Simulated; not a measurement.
# Relaxation of Au

Wanted: the geometry at rest of Au (a crystal from a database, its volume scaled a little), relaxing cell and atoms, and its electronic structure there.

The COD cell was measured well above room temperature, so it is larger than a cold one.

Program: an electronic-structure code. Level of theory: DFT, r2SCAN, no spin polarisation, plane waves, PAW. These are calculated values, not measurements.

## (1) The structure

It takes space group Fm-3m (No. 225, cubic). Conventional cell: a = 4.152 Å, b = 4.152 Å, c = 4.152 Å, α = 90.00°, β = 90.00°, γ = 90.00°. Au (site symmetry m-3m) is surrounded by 12 Au at 2.94 Å.

In its conventional cell, by symmetry (the run takes the cell typed in the input):

```cif
data_structure
_symmetry_space_group_name_H-M 'Fm-3m'
_symmetry_Int_Tables_number 225
_cell_length_a 4.1524
_cell_length_b 4.1524
_cell_length_c 4.1524
_cell_angle_alpha 90.000
_cell_angle_beta 90.000
_cell_angle_gamma 90.000
_cell_volume 71.60
loop_
_atom_site_label
_atom_site_type_symbol
_atom_site_symmetry_multiplicity
_atom_site_Wyckoff_symbol
_atom_site_fract_x
_atom_site_fract_y
_atom_site_fract_z
_atom_site_occupancy
Au1 Au 4 a 0.00000 0.00000 0.00000 1
```

The first density is read from a saved solution for the starting cell.

## (2) Relaxing

input.yaml

```yaml
crystal:
  lattice:
    - [0.0, 2.07619307, 2.07619307]
    - [2.07619307, 0.0, 2.07619307]
    - [2.07619307, 2.07619307, 0.0]
  atoms:
    - { symbol: Au, position: [0.0, 0.0, 0.0] }
  symmetry: { tolerance: 0.0003 }
kpoints:
  mp_grid: { grid: [14, 14, 14], shift: [0, 0, 0] }
magnetization:
  spin_polarized: false
scf:
  occupations: { method: fermi_dirac, width: 0.0994 }
  lower_state_search: "off"
hamiltonian:
  pseudopotentials: { kind: paw }
  xc: r2scan
basis:
  ecutwfc: 500
  fft_grid_basis: typed
relax:
  max_steps: 80
  cell: { p_target: 0.0 }
output:
  forces: true
  stress: true
  eigenvalues: true
  bader: true
  populations: true
  elf: true
  write_potential: true
  volumetric_format: npy
  dos:
    e_range: [-12, 8]
    de: 0.05
    projected: { site_lists: { Au: [Au] } }
  write_density: true
checkpoint:
  read: saved_state
```

The run is started by

```sh
$ dft run input.yaml --threads 2 --pin off --max-ram 3584MiB --backend cpu --events-out ev --progress --plain --runs-dir out
```

**Question.** What will these runs give? Wanted: moves; energy gained; largest move; cell; volume; pressure at the end; character.

**Answer**, as computed:

```
                                                 quantity                                                                      value
                                                    moves                                                                          2
                                            energy gained                                                               3.5 meV/atom
                                             largest move                                                                     0.00 Å
                     space group (0.01 Å), before / after                                                              Fm-3m / Fm-3m
                                                     cell  a = 2.916 Å, b = 2.916 Å, c = 2.916 Å, α = 60.00°, β = 60.00°, γ = 60.00°
                                                   volume                                                     17.54 Å³/atom (-2.0 %)
                                      pressure at the end                                                                   0.01 GPa
                                                character                                                                      metal
density of states, mean within 0.25 eV of the Fermi level                                                       0.27 per eV per cell
```

The volume shrank by 2.0 %, and the atoms end where they began within the cell; the energy fell by 3.5 meV per atom. Bands cross the Fermi level: a metal; within 0.25 eV of the Fermi level the density of states averages 0.27 per eV per cell.

Measured lattice constant a of Au: 4.078 Å (298 K; quoted in “Mechanisms for carbon adsorption on Au(110)-(2*1): A work function analysis”, 2018, arxiv:1805.06931). This calculation gives 4.124 Å (+1.1 %). The calculation has no thermal expansion or zero-point motion, which count for tenths of a per cent.

**Sources of the measured values.**

From “Mechanisms for carbon adsorption on Au(110)-(2*1): A work function analysis”, 2018, arxiv:1805.06931, for a bulk crystal of Au at 298 K: lattice constant a 4.078 Å.

Timing: the run behind this took 11 s of wall time on 2 threads of Arm Neoverse V2, with a peak memory of 0.37 GiB. The host was shared, so the time is rough. The program was a development build.
